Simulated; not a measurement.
**PtS: a point defect seen from the nuclei (Cd on a Pt site)**

Method: DFT, PBE, plane-wave PAW, default files, scalar-relativistic, as far as a step names no other.

### 1 The starting structure

The structure is monoclinic, space group C2/m (No. 12). The conventional cell has a = 12.904 Å, b = 13.237 Å, c = 9.125 Å, α = 90.00°, β = 135.00°, γ = 90.00°. Pt (site symmetry 1) is surrounded by 4 S at 2.35 Å. Cd (site symmetry 2/m) has 4 S at 2.32 Å as nearest neighbours. Pt (site symmetry 2/m) has 4 S at 2.32 Å as nearest neighbours. Around Pt (site symmetry 2) lie 4 S at 2.32 Å. Pt (site symmetry m) is surrounded by 4 S at 2.34 to 2.36 Å. Pt (site symmetry 1) has 4 S at 2.34 to 2.36 Å as nearest neighbours. 

As a file:

```
CELL_PARAMETERS angstrom
0.00000 6.45204 6.61852
6.45204 0.00000 6.61852
6.45204 6.45204 0.00000
ATOMIC_POSITIONS crystal
Pt 0.12500 0.12500 0.87500
Pt 0.62500 0.62500 0.37500
Pt 0.37500 0.37500 0.62500
Pt 0.87500 0.87500 0.12500
Cd 0.50000 0.00000 0.00000
Pt 0.00000 0.50000 0.50000
Pt 0.75000 0.25000 0.25000
Pt 0.25000 0.75000 0.75000
Pt 0.11366 0.38634 0.14221
Pt 0.61366 0.88634 0.64221
Pt 0.38634 0.11366 0.35779
Pt 0.88634 0.61366 0.85779
Pt 0.10779 0.89221 0.36366
Pt 0.60779 0.39221 0.86366
Pt 0.89221 0.10779 0.63634
Pt 0.39221 0.60779 0.13634
S 0.88716 0.38615 0.41989
S 0.38716 0.88615 0.91989
S 0.38615 0.88716 0.30680
S 0.88615 0.38716 0.80680
S 0.33011 0.44320 0.86385
S 0.83011 0.94320 0.36385
S 0.44320 0.33011 0.36284
S 0.94320 0.83011 0.86284
S 0.61284 0.11385 0.08011
S 0.11284 0.61385 0.58011
S 0.11385 0.61284 0.19320
S 0.61385 0.11284 0.69320
S 0.16989 0.05680 0.63615
S 0.66989 0.55680 0.13615
S 0.05680 0.16989 0.13716
S 0.55680 0.66989 0.63716
```

Atom 5 is the impurity.

### 2 Gradients at the starting positions

input.yaml

```yaml
crystal:
  lattice:
    - [0.0, 6.45204193, 6.61852165]
    - [6.45204193, 0.0, 6.61852165]
    - [6.45204193, 6.45204193, 0.0]
  atoms:
    - { symbol: Pt, position: [0.125, 0.125, 0.875] }
    - { symbol: Pt, position: [0.625, 0.625, 0.375] }
    - { symbol: Pt, position: [0.375, 0.375, 0.625] }
    - { symbol: Pt, position: [0.875, 0.875, 0.125] }
    - { symbol: Cd, position: [0.5, 0.0, 0.0] }
    - { symbol: Pt, position: [0.0, 0.5, 0.5] }
    - { symbol: Pt, position: [0.75, 0.25, 0.25] }
    - { symbol: Pt, position: [0.25, 0.75, 0.75] }
    - { symbol: Pt, position: [0.11365967, 0.38634033, 0.14220722] }
    - { symbol: Pt, position: [0.61365967, 0.88634033, 0.64220722] }
    - { symbol: Pt, position: [0.38634033, 0.11365967, 0.35779278] }
    - { symbol: Pt, position: [0.88634033, 0.61365967, 0.85779278] }
    - { symbol: Pt, position: [0.10779278, 0.89220722, 0.36365967] }
    - { symbol: Pt, position: [0.60779278, 0.39220722, 0.86365967] }
    - { symbol: Pt, position: [0.89220722, 0.10779278, 0.63634033] }
    - { symbol: Pt, position: [0.39220722, 0.60779278, 0.13634033] }
    - { symbol: S, position: [0.88716159, 0.38614938, 0.41988936] }
    - { symbol: S, position: [0.38716159, 0.88614938, 0.91988936] }
    - { symbol: S, position: [0.38614938, 0.88716159, 0.30679967] }
    - { symbol: S, position: [0.88614938, 0.38716159, 0.80679967] }
    - { symbol: S, position: [0.33011064, 0.44320033, 0.86385062] }
    - { symbol: S, position: [0.83011064, 0.94320033, 0.36385062] }
    - { symbol: S, position: [0.44320033, 0.33011064, 0.36283841] }
    - { symbol: S, position: [0.94320033, 0.83011064, 0.86283841] }
    - { symbol: S, position: [0.61283841, 0.11385062, 0.08011064] }
    - { symbol: S, position: [0.11283841, 0.61385062, 0.58011064] }
    - { symbol: S, position: [0.11385062, 0.61283841, 0.19320033] }
    - { symbol: S, position: [0.61385062, 0.11283841, 0.69320033] }
    - { symbol: S, position: [0.16988936, 0.05679967, 0.63614938] }
    - { symbol: S, position: [0.66988936, 0.55679967, 0.13614938] }
    - { symbol: S, position: [0.05679967, 0.16988936, 0.13716159] }
    - { symbol: S, position: [0.55679967, 0.66988936, 0.63716159] }
kpoints:
  mp_grid: { grid: [3, 3, 3] }
scf:
  occupations: { method: fermi_dirac, width: 0.01 }
hamiltonian:
  xc: pbe
  pseudopotentials: { kind: paw }
output:
  forces: true
  stress: true
  populations: true
  efg: { quadrupole_moments_barn: { S: -0.0694 }, contact_densities: true }
```

The run is started by

```
dft run input.yaml --threads 4 --pin off --max-ram 8192MiB --backend cpu --events-out ev --progress --plain --runs-dir out
```

Q: Estimate wall time and peak memory on 4 threads of an x86-64 CPU, shared host.

About 28 s, with a peak of 2.9 GiB.
